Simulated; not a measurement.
# H: further runs on a relaxed guess, part 2 of 3

The task, for H: see how the gap depends on the level of theory and fit an equation of state.

DFT PBE, scalar-relativistic, plane waves, PAW.

**7. The cell scaled to 0.97 of its volume**

Contents of input.yaml:

```yaml
crystal:
  lattice:
    - [1.9196690308, -3.1980344418, 0.0]
    - [1.9196690308, 3.1980344418, 0.0]
    - [0.0, 0.0, 5.1634020361]
  atoms:
    - { symbol: H, position: [0.6698017442, 0.3301982558, 0.1780147791] }
    - { symbol: H, position: [0.3301982558, 0.6698017442, 0.6780147791] }
    - { symbol: H, position: [0.3301982558, 0.6698017442, 0.8219852209] }
    - { symbol: H, position: [0.6698017442, 0.3301982558, 0.3219852209] }
basis:
  ecutwfc: 420
kpoints:
  mp_grid: { grid: [8, 8, 6] }
hamiltonian:
  xc: pbe
scf:
  occupations: { method: gaussian, width: 0.02 }
output:
  forces: true
  stress: true
  eigenvalues: true
relax:
  adjacent_minimum: "off"
  f_tol: 0.01
  max_steps: 30
  cell: { stress_tol: 0.1, fix: [volume] }
```

On the command line:

```bash
> dft run input.yaml --threads 1 --pin off --max-ram 2560MiB --backend cpu --events-out ev --progress --plain --runs-dir out
```

Output (excerpt; [...] marks lines left out):

```text
Warning: RAYON_NUM_THREADS=1 ignored (pool sized by the plan → 1); use --threads N
[...]
Pseudopotentials: kind: paw
Pseudopotential: H, paw, valence charge 1, recommended cutoff 420 eV (normal), H.paw
Functional definition: PBE
[...]
Crystal: 4 atoms, lattice volume = 63.398 Å³
Basis set: ecut = 420 eV, 1253 PW (Γ), exchange–correlation on 50×50×72 points (8 copies of the dense FFT grid, shifted against one another)
[...]
  cell:  # Å, volume = 63.3980 Å³
    - [1.919786732270517, -3.1989716662634473, 0.0]
    - [1.919786732270517, 3.1989716662634473, 0.0]
    - [0.0, 0.0, 5.1615728054512635]
  atoms:
    - { symbol: H, position: [0.6704629362890515, 0.32953706371094865, 0.17728282576510068] }
    - { symbol: H, position: [0.32953706371094865, 0.6704629362890515, 0.6772828257651007] }
    - { symbol: H, position: [0.32953706371094865, 0.6704629362890515, 0.8227171742348993] }
    - { symbol: H, position: [0.6704629362890515, 0.32953706371094865, 0.3227171742348993] }
```

It took 13 s on 1 thread of Intel Xeon at 2.50GHz (Skylake/Cascade Lake), shared host; peak memory 0.35 GiB.

Step by step:

```
step  energy from step 1 (eV/cell)  largest force component (eV/Å)  pressure (GPa)  volume (Å³)
   1                        0.0000                          0.2571            0.35        63.40
   2                       -0.0019                          0.0163            0.05        63.40
   3                       -0.0019                          0.0001            0.03        63.40
   4                       -0.0019                          0.0001            0.03        63.40
```

Step 1 is the start. Step 4 repeats the geometry before it on a plane-wave basis chosen anew for that cell, so its energy need not be comparable with the rows above.

Lengths and angles in the start's conventional setting:

|  | before | after | change |
| --- | --- | --- | --- |
| a (Å) | 3.839 | 3.840 | 0.0 % |
| b (Å) | 6.396 | 6.398 | 0.0 % |
| c (Å) | 5.163 | 5.162 | 0.0 % |
| volume (Å³/atom) | 15.85 | 15.85 | 0.0 % |
| shortest distance (Å) | 0.743 | 0.751 | +1.0 % |
| space group (0.01 Å) | Cmcm | Cmcm | same |

Forces and stress were held to the start's 8 operations: a distortion of lower symmetry was not tested.

**8. Variant: ecutwfc 22.0 Ry**

Contents of input.yaml:

```yaml
crystal:
  lattice:
    - [1.9197867323, -3.1989716663, 0.0]
    - [1.9197867323, 3.1989716663, 0.0]
    - [0.0, 0.0, 5.1615728055]
  atoms:
    - { symbol: H, position: [0.6704629363, 0.3295370637, 0.1772828258] }
    - { symbol: H, position: [0.3295370637, 0.6704629363, 0.6772828258] }
    - { symbol: H, position: [0.3295370637, 0.6704629363, 0.8227171742] }
    - { symbol: H, position: [0.6704629363, 0.3295370637, 0.3227171742] }
basis:
  ecutwfc: "22.0 Ry"
kpoints:
  mp_grid: { grid: [8, 8, 6] }
hamiltonian:
  xc: pbe
scf:
  occupations: { method: gaussian, width: 0.02 }
output:
  forces: true
  eigenvalues: true
  stress: true
```

On the command line:

```bash
> dft run input.yaml --threads 1 --pin off --max-ram 2560MiB --backend cpu --events-out ev --progress --plain --runs-dir out
```

Output (excerpt; [...] marks lines left out):

```text
Warning: basis.ecutwfc = 299.325248705868 eV is below the records' recommended 420 eV, and the density's cutoff is lower with it unless basis.ecutrho_ratio is high enough to keep the records' density cutoff: compare with a run at a higher cutoff
Warning: RAYON_NUM_THREADS=1 ignored (pool sized by the plan → 1); use --threads N
[...]
[... 3 set-up lines as earlier in the session ...]
[...]
Crystal: 4 atoms, lattice volume = 63.398 Å³
[...]
Fermi energy:    -4.174759 eV
[...]
--- Forces (eV/Å), atoms counted from 1 ---
  atom   1  H     -0.00000000    -0.00007748     0.00055637
  atom   2  H     -0.00000000     0.00007748     0.00055637
  atom   3  H     -0.00000000     0.00007748    -0.00055637
  atom   4  H     -0.00000000    -0.00007748    -0.00055637
[...]
--- Stress (GPa, compression-positive) ---
        0.054818      -0.000000       0.000000
       -0.000000       0.051833      -0.000000
        0.000000      -0.000000       0.028562
  P = ⅓ Tr σ = 0.0451 GPa (0.451 kbar)
--- Band table (eV; the first three rows and the last of 84) ---
  k-point 0: bands = ["-10.1379", "-8.7492", "0.3968", "3.3700", "6.3850", "7.8370"]
[...]
```

Wall time 2.6 s (1 thread of Intel Xeon at 2.50GHz (Skylake/Cascade Lake), shared host); peak memory 0.29 GiB.

```tsv
run	ending	energy change	pressure (GPa)	gap (eV)	force (eV/Å)	cycles	time
step 7	converged	0	0.0	9.15	0.00	-	13 s
variant	converged	+23.2 meV/atom	0.0	9.14	0.00	6	2.6 s
```

Changing the cutoff moves the energy by +23.2 meV/atom. The lower cutoff gives the higher energy: the smaller basis describes the state less well. The log warns that the cutoff is under what these potentials recommend, so the shift is basis error. The variant is not converged in its settings.

**9. The cell scaled to 1.03 of its volume**

Edit input.yaml of step 7 so:

```diff
@@ -2,5 +2,5 @@
   lattice:
-    - [1.9196690308, -3.1980344418, 0.0]
-    - [1.9196690308, 3.1980344418, 0.0]
-    - [0.0, 0.0, 5.1634020361]
+    - [1.9584606747, -3.2626586095, 0.0]
+    - [1.9584606747, 3.2626586095, 0.0]
+    - [0.0, 0.0, 5.2677412997]
   atoms:
```

On the command line:

```bash
> dft run input.yaml --threads 1 --pin off --max-ram 2560MiB --backend cpu --events-out ev --progress --plain --runs-dir out
```

Output (excerpt; [...] marks lines left out):

```text
[...]
relax step   3: F+E_penalty+E_count = -63.52147135 eV  Δ(F+E_penalty+E_count) = -5.549e-6 eV  max|allowed force component| = 8.623e-3 eV/Å  Δτ_max = 0.0000 Å  P = -0.013 GPa  Ω = 67.320 Å³  fix = [volume]  reactions: volume -0.013 GPa  stress off target by 3.48e-2 GPa on what of the cell [...]
SCF converged after 3 iterations
Free energy (F): -63.521471 eV
[...]
E sigma→0 (E₀):  -63.521471 eV
[...]
    - [1.9589033348581444, -3.263695120161613, 0.0]
    - [1.9589033348581444, 3.263695120161613, 0.0]
    - [0.0, 0.0, 5.26487833619934]
  atoms:
    - { symbol: H, position: [0.6700336190354779, 0.32996638096452213, 0.17867720691603314] }
    - { symbol: H, position: [0.32996638096452213, 0.6700336190354779, 0.6786772069160332] }
    - { symbol: H, position: [0.32996638096452213, 0.6700336190354779, 0.821322793083967] }
    - { symbol: H, position: [0.6700336190354779, 0.32996638096452213, 0.32132279308396683] }
```

It took 12 s on 1 thread of Intel Xeon at 2.50GHz (Skylake/Cascade Lake), shared host; peak memory 0.35 GiB.

**10. Volume × 0.94**

Contents of input.yaml:

```yaml
crystal:
  lattice:
    - [1.8997874994, -3.1656466213, 0.0]
    - [1.8997874994, 3.1656466213, 0.0]
    - [0.0, 0.0, 5.1078025118]
  atoms:
    - { symbol: H, position: [0.6704629363, 0.3295370637, 0.1772828258] }
    - { symbol: H, position: [0.3295370637, 0.6704629363, 0.6772828258] }
    - { symbol: H, position: [0.3295370637, 0.6704629363, 0.8227171742] }
    - { symbol: H, position: [0.6704629363, 0.3295370637, 0.3227171742] }
basis:
  ecutwfc: 420
kpoints:
  mp_grid: { grid: [8, 8, 6] }
hamiltonian:
  xc: pbe
scf:
  occupations: { method: gaussian, width: 0.02 }
output:
  forces: true
  stress: true
  eigenvalues: true
relax:
  adjacent_minimum: "off"
  f_tol: 0.01
  max_steps: 30
  cell: { stress_tol: 0.1, fix: [volume] }
```

On the command line:

```bash
> dft run input.yaml --threads 1 --pin off --max-ram 2560MiB --backend cpu --events-out ev --progress --plain --runs-dir out
```

Output (excerpt; [...] marks lines left out):

```text
[...]
relax step   4: F+E_penalty+E_count = -63.52064073 eV  Δ(F+E_penalty+E_count) = -1.934e-6 eV  max|allowed force component| = 4.150e-5 eV/Å  Δτ_max = 0.0000 Å  P = +0.055 GPa  Ω = 61.437 Å³  fix = [volume]  reactions: volume +0.055 GPa  stress off target by 2.70e-3 GPa on what of the cell [...]
SCF converged after 3 iterations
Free energy (F): -63.520641 eV
[...]
E sigma→0 (E₀):  -63.520641 eV
[...]
    - [1.8996191708654746, -3.1659512506467666, 0.0]
    - [1.8996191708654746, 3.1659512506467666, 0.0]
    - [0.0, 0.0, 5.1077636042431624]
  atoms:
    - { symbol: H, position: [0.6708125484397898, 0.3291874515602101, 0.17652254978796825] }
    - { symbol: H, position: [0.3291874515602101, 0.6708125484397898, 0.6765225497879683] }
    - { symbol: H, position: [0.3291874515602101, 0.6708125484397898, 0.8234774502120318] }
    - { symbol: H, position: [0.6708125484397898, 0.3291874515602101, 0.3234774502120317] }
```

Run time: 14 s. Hardware: 1 thread of Intel Xeon at 2.50GHz (Skylake/Cascade Lake), shared host; peak memory 0.35 GiB.

**11. Point at V/V0 = 1.06**

Contents of input.yaml:

```yaml
crystal:
  lattice:
    - [1.9777400994, -3.2950787293, 0.0]
    - [1.9777400994, 3.2950787293, 0.0]
    - [0.0, 0.0, 5.3155052721]
  atoms:
    - { symbol: H, position: [0.670033619, 0.329966381, 0.1786772069] }
    - { symbol: H, position: [0.329966381, 0.670033619, 0.6786772069] }
    - { symbol: H, position: [0.329966381, 0.670033619, 0.8213227931] }
    - { symbol: H, position: [0.670033619, 0.329966381, 0.3213227931] }
basis:
  ecutwfc: 420
kpoints:
  mp_grid: { grid: [8, 8, 6] }
hamiltonian:
  xc: pbe
scf:
  occupations: { method: gaussian, width: 0.02 }
output:
  forces: true
  stress: true
  eigenvalues: true
relax:
  adjacent_minimum: "off"
  f_tol: 0.01
  max_steps: 30
  cell: { stress_tol: 0.1, fix: [volume] }
```

On the command line:

```bash
> dft run input.yaml --threads 1 --pin off --max-ram 2560MiB --backend cpu --events-out ev --progress --plain --runs-dir out
```

Output (excerpt; [...] marks lines left out):

```text
[...]
relax step   3: F+E_penalty+E_count = -63.52135851 eV  Δ(F+E_penalty+E_count) = -4.456e-6 eV  max|allowed force component| = 8.503e-3 eV/Å  Δτ_max = 0.0000 Å  P = -0.025 GPa  Ω = 69.280 Å³  fix = [volume]  reactions: volume -0.025 GPa  stress off target by 3.76e-2 GPa on what of the cell [...]
SCF converged after 3 iterations
Free energy (F): -63.521359 eV
[...]
E sigma→0 (E₀):  -63.521359 eV
[...]
    - [1.9782799552650467, -3.296220583459133, 0.0]
    - [1.9782799552650467, 3.296220583459133, 0.0]
    - [0.0, 0.0, 5.312213857236975]
  atoms:
    - { symbol: H, position: [0.6701730426852451, 0.32982695731475487, 0.17930989800899783] }
    - { symbol: H, position: [0.32982695731475487, 0.6701730426852451, 0.6793098980089979] }
    - { symbol: H, position: [0.32982695731475487, 0.6701730426852451, 0.8206901019910022] }
    - { symbol: H, position: [0.6701730426852451, 0.32982695731475487, 0.3206901019910023] }
```

Run time: 13 s. Hardware: 1 thread of Intel Xeon at 2.50GHz (Skylake/Cascade Lake), shared host; peak memory 0.36 GiB.

**12. Variant: dispersion d4, chi_scale 0.1**

Contents of input.yaml:

```yaml
crystal:
  lattice:
    - [1.9782799553, -3.2962205835, 0.0]
    - [1.9782799553, 3.2962205835, 0.0]
    - [0.0, 0.0, 5.3122138572]
  atoms:
    - { symbol: H, position: [0.6701730427, 0.3298269573, 0.179309898] }
    - { symbol: H, position: [0.3298269573, 0.6701730427, 0.679309898] }
    - { symbol: H, position: [0.3298269573, 0.6701730427, 0.820690102] }
    - { symbol: H, position: [0.6701730427, 0.3298269573, 0.320690102] }
basis:
  ecutwfc: 420
kpoints:
  mp_grid: { grid: [8, 8, 6] }
hamiltonian:
  xc: pbe
  dispersion: d4
scf:
  occupations: { method: gaussian, width: 0.02 }
  initial_density: { chi_scale: 0.1 }
output:
  forces: true
  eigenvalues: true
  stress: true
```

On the command line:

```bash
> dft run input.yaml --threads 1 --pin off --max-ram 2560MiB --backend cpu --events-out ev --progress --plain --runs-dir out
```

Output (excerpt; [...] marks lines left out):

```text
Warning: RAYON_NUM_THREADS=1 ignored (pool sized by the plan → 1); use --threads N
[...]
[... 3 set-up lines as earlier in the session ...]
[...]
Crystal: 4 atoms, lattice volume = 69.280 Å³
Basis set: ecut = 420 eV, 1349 PW (Γ), exchange–correlation on 54×54×72 points (8 copies of the dense FFT grid, shifted against one another)
[...]
  atom   2  H      0.00000000     0.00002589     0.00265669
  atom   3  H      0.00000000     0.00002589    -0.00265669
  atom   4  H     -0.00000000    -0.00002589    -0.00265669
[...]
--- Stress (GPa, compression-positive) ---
       -0.136380       0.000000       0.000000
        0.000000      -0.135914       0.000000
        0.000000       0.000000      -0.172927
  P = ⅓ Tr σ = -0.1484 GPa (-1.484 kbar)
--- Band table (eV; the first three rows and the last of 84) ---
  k-point 0: bands = ["-10.0960", "-8.9230", "0.3122", "2.8227", "5.8969", "7.2424"]
[...]
```

It took 4.1 s on 1 thread of Intel Xeon at 2.50GHz (Skylake/Cascade Lake), shared host; peak memory 0.32 GiB.

```tsv
run	ending	energy change	pressure (GPa)	gap (eV)	force (eV/Å)	cycles	time
step 11	converged	0	0.0	9.23	0.01	-	13 s
variant	converged	-10.7 meV/atom (offset of the dispersion model)	-0.1	9.23	0.00	6	4.1 s
```

Changing the dispersion term and start moves the energy by -10.7 meV/atom. The dispersion term adds attraction between atoms and pulls the pressure down.

**13. Point at V/V0 = 0.91**

Contents of input.yaml:

```yaml
crystal:
  lattice:
    - [1.8791915751, -3.1319061256, 0.0]
    - [1.8791915751, 3.1319061256, 0.0]
    - [0.0, 0.0, 5.0528371581]
  atoms:
    - { symbol: H, position: [0.6708125484, 0.3291874516, 0.1765225498] }
    - { symbol: H, position: [0.3291874516, 0.6708125484, 0.6765225498] }
    - { symbol: H, position: [0.3291874516, 0.6708125484, 0.8234774502] }
    - { symbol: H, position: [0.6708125484, 0.3291874516, 0.3234774502] }
basis:
  ecutwfc: 420
kpoints:
  mp_grid: { grid: [8, 8, 6] }
hamiltonian:
  xc: pbe
scf:
  occupations: { method: gaussian, width: 0.02 }
output:
  forces: true
  stress: true
  eigenvalues: true
relax:
  adjacent_minimum: "off"
  f_tol: 0.01
  max_steps: 30
  cell: { stress_tol: 0.1, fix: [volume] }
```

On the command line:

```bash
> dft run input.yaml --threads 1 --pin off --max-ram 2560MiB --backend cpu --events-out ev --progress --plain --runs-dir out
```

Output (excerpt; [...] marks lines left out):

```text
Warning: RAYON_NUM_THREADS=1 ignored (pool sized by the plan → 1); use --threads N
[...]
[... 3 set-up lines as earlier in the session ...]
[...]
Crystal: 4 atoms, lattice volume = 59.476 Å³
Basis set: ecut = 420 eV, 1169 PW (Γ), exchange–correlation on 50×50×72 points (8 copies of the dense FFT grid, shifted against one another)
[...]
  cell:  # Å, volume = 59.4765 Å³
    - [1.8786972111299929, -3.131488718797813, 0.0]
    - [1.8786972111299929, 3.131488718797813, 0.0]
    - [0.0, 0.0, 5.054840458425646]
  atoms:
    - { symbol: H, position: [0.6710016885904847, 0.3289983114095153, 0.17575944389012726] }
    - { symbol: H, position: [0.3289983114095153, 0.6710016885904847, 0.6757594438901273] }
    - { symbol: H, position: [0.3289983114095153, 0.6710016885904847, 0.8242405561098727] }
    - { symbol: H, position: [0.6710016885904847, 0.3289983114095153, 0.32424055610987274] }
```

Wall time 12 s (1 thread of Intel Xeon at 2.50GHz (Skylake/Cascade Lake), shared host); peak memory 0.34 GiB.

Relaxation path:

| step | energy from step 1 (eV/cell) | largest force component (eV/Å) | pressure (GPa) | volume (Å³) |
| --- | --- | --- | --- | --- |
| 1 | 0.0000 | 0.2832 | 0.46 | 59.48 |
| 2 | -0.0022 | 0.0182 | 0.11 | 59.48 |
| 3 | -0.0022 | 0.0001 | 0.08 | 59.48 |
| 4 | -0.0023 | 0.0000 | 0.08 | 59.48 |

Step 1 is the start. Step 4 repeats the geometry before it on a plane-wave basis chosen anew for that cell, so its energy need not be comparable with the rows above.

Lengths and angles in the start's conventional setting:

|  | before | after | change |
| --- | --- | --- | --- |
| a (Å) | 3.758 | 3.757 | 0.0 % |
| b (Å) | 6.264 | 6.263 | 0.0 % |
| c (Å) | 5.053 | 5.055 | 0.0 % |
| volume (Å³/atom) | 14.87 | 14.87 | 0.0 % |
| shortest distance (Å) | 0.743 | 0.751 | +1.1 % |
| space group (0.01 Å) | Cmcm | Cmcm | same |

Forces and stress were held to the start's 8 operations: a distortion of lower symmetry was not tested.

**14. Variant: occupations.method fermi_dirac, occupations.width 0.05**

Contents of input.yaml:

```yaml
crystal:
  lattice:
    - [1.8786972111, -3.1314887188, 0.0]
    - [1.8786972111, 3.1314887188, 0.0]
    - [0.0, 0.0, 5.0548404584]
  atoms:
    - { symbol: H, position: [0.6710016886, 0.3289983114, 0.1757594439] }
    - { symbol: H, position: [0.3289983114, 0.6710016886, 0.6757594439] }
    - { symbol: H, position: [0.3289983114, 0.6710016886, 0.8242405561] }
    - { symbol: H, position: [0.6710016886, 0.3289983114, 0.3242405561] }
basis:
  ecutwfc: 420
kpoints:
  mp_grid: { grid: [8, 8, 6] }
hamiltonian:
  xc: pbe
scf:
  occupations: { method: fermi_dirac, width: 0.05 }
output:
  forces: true
  eigenvalues: true
  stress: true
```

On the command line:

```bash
> dft run input.yaml --threads 1 --pin off --max-ram 2560MiB --backend cpu --events-out ev --progress --plain --runs-dir out
```

Output (excerpt; [...] marks lines left out):

```text
Warning: RAYON_NUM_THREADS=1 ignored (pool sized by the plan → 1); use --threads N
[...]
[... 3 set-up lines as earlier in the session ...]
[...]
Crystal: 4 atoms, lattice volume = 59.476 Å³
Basis set: ecut = 420 eV, 1169 PW (Γ), exchange–correlation on 50×50×72 points (8 copies of the dense FFT grid, shifted against one another)
[...]
  atom   2  H      0.00000000     0.00001657     0.00004129
  atom   3  H      0.00000000     0.00001657    -0.00004129
  atom   4  H      0.00000000    -0.00001657    -0.00004129
[...]
--- Stress (GPa, compression-positive) ---
        0.077191      -0.000000       0.000000
       -0.000000       0.078975       0.000000
        0.000000       0.000000       0.093091
  P = ⅓ Tr σ = 0.0831 GPa (0.831 kbar)
--- Band table (eV; the first three rows and the last of 84) ---
  k-point 0: bands = ["-10.1793", "-8.6238", "0.4555", "3.7792", "6.7388", "8.2758"]
[...]
```

Wall time 3.3 s (1 thread of Intel Xeon at 2.50GHz (Skylake/Cascade Lake), shared host); peak memory 0.32 GiB.

```tsv
run	ending	energy change	pressure (GPa)	gap (eV)	force (eV/Å)	cycles	time
step 13	converged	0	0.1	9.07	0.00	-	12 s
variant	converged	0.0 meV/atom (σ→0)	0.1	9.07	0.00	6	3.3 s
```

The changed input (smearing) leaves the energy the same to the digits printed.

**15. The cell scaled to 1.10 of its volume**

Contents of input.yaml:

```yaml
crystal:
  lattice:
    - [2.0028573746, -3.3371716103, 0.0]
    - [2.0028573746, 3.3371716103, 0.0]
    - [0.0, 0.0, 5.3782108397]
  atoms:
    - { symbol: H, position: [0.6701730427, 0.3298269573, 0.179309898] }
    - { symbol: H, position: [0.3298269573, 0.6701730427, 0.679309898] }
    - { symbol: H, position: [0.3298269573, 0.6701730427, 0.820690102] }
    - { symbol: H, position: [0.6701730427, 0.3298269573, 0.320690102] }
basis:
  ecutwfc: 420
kpoints:
  mp_grid: { grid: [8, 8, 6] }
hamiltonian:
  xc: pbe
scf:
  occupations: { method: gaussian, width: 0.02 }
output:
  forces: true
  stress: true
  eigenvalues: true
relax:
  adjacent_minimum: "off"
  f_tol: 0.01
  max_steps: 30
  cell: { stress_tol: 0.1, fix: [volume] }
```

On the command line:

```bash
> dft run input.yaml --threads 1 --pin off --max-ram 2560MiB --backend cpu --events-out ev --progress --plain --runs-dir out
```

Output (excerpt; [...] marks lines left out):

```text
Warning: RAYON_NUM_THREADS=1 ignored (pool sized by the plan → 1); use --threads N
[...]
[... 3 set-up lines as earlier in the session ...]
[...]
Crystal: 4 atoms, lattice volume = 71.895 Å³
Basis set: ecut = 420 eV, 1393 PW (Γ), exchange–correlation on 54×54×72 points (8 copies of the dense FFT grid, shifted against one another)
[...]
  cell:  # Å, volume = 71.8946 Å³
    - [2.0035367868610674, -3.338436161799351, 0.0]
    - [2.0035367868610674, 3.338436161799351, 0.0]
    - [0.0, 0.0, 5.374350555754468]
  atoms:
    - { symbol: H, position: [0.6702423643919804, 0.3297576356080195, 0.18012088357286696] }
    - { symbol: H, position: [0.3297576356080195, 0.6702423643919804, 0.6801208835728669] }
    - { symbol: H, position: [0.3297576356080195, 0.6702423643919804, 0.819879116427133] }
    - { symbol: H, position: [0.6702423643919804, 0.3297576356080195, 0.31987911642713296] }
```

It took 12 s on 1 thread of Intel Xeon at 2.50GHz (Skylake/Cascade Lake), shared host; peak memory 0.36 GiB.

Step by step:

| step | energy from step 1 (eV/cell) | largest force component (eV/Å) | pressure (GPa) | volume (Å³) |
| --- | --- | --- | --- | --- |
| 1 | 0.0000 | 0.3185 | -0.39 | 71.89 |
| 2 | -0.0031 | 0.0098 | -0.04 | 71.89 |
| 3 | -0.0031 | 0.0094 | -0.04 | 71.89 |

Step 1 is the start. Step 3 repeats the geometry before it on a plane-wave basis chosen anew for that cell, so its energy need not be comparable with the rows above.

Lengths and angles in the start's conventional setting:

|  | before | after | change |
| --- | --- | --- | --- |
| a (Å) | 4.006 | 4.007 | 0.0 % |
| b (Å) | 6.674 | 6.677 | 0.0 % |
| c (Å) | 5.378 | 5.374 | -0.1 % |
| volume (Å³/atom) | 17.97 | 17.97 | 0.0 % |
| shortest distance (Å) | 0.760 | 0.751 | -1.2 % |
| space group (0.01 Å) | Cmcm | Cmcm | same |

The run keeps the 8 symmetry operations of the start, so it could not have lowered the symmetry.

(Part 2 of 3 ends here.)
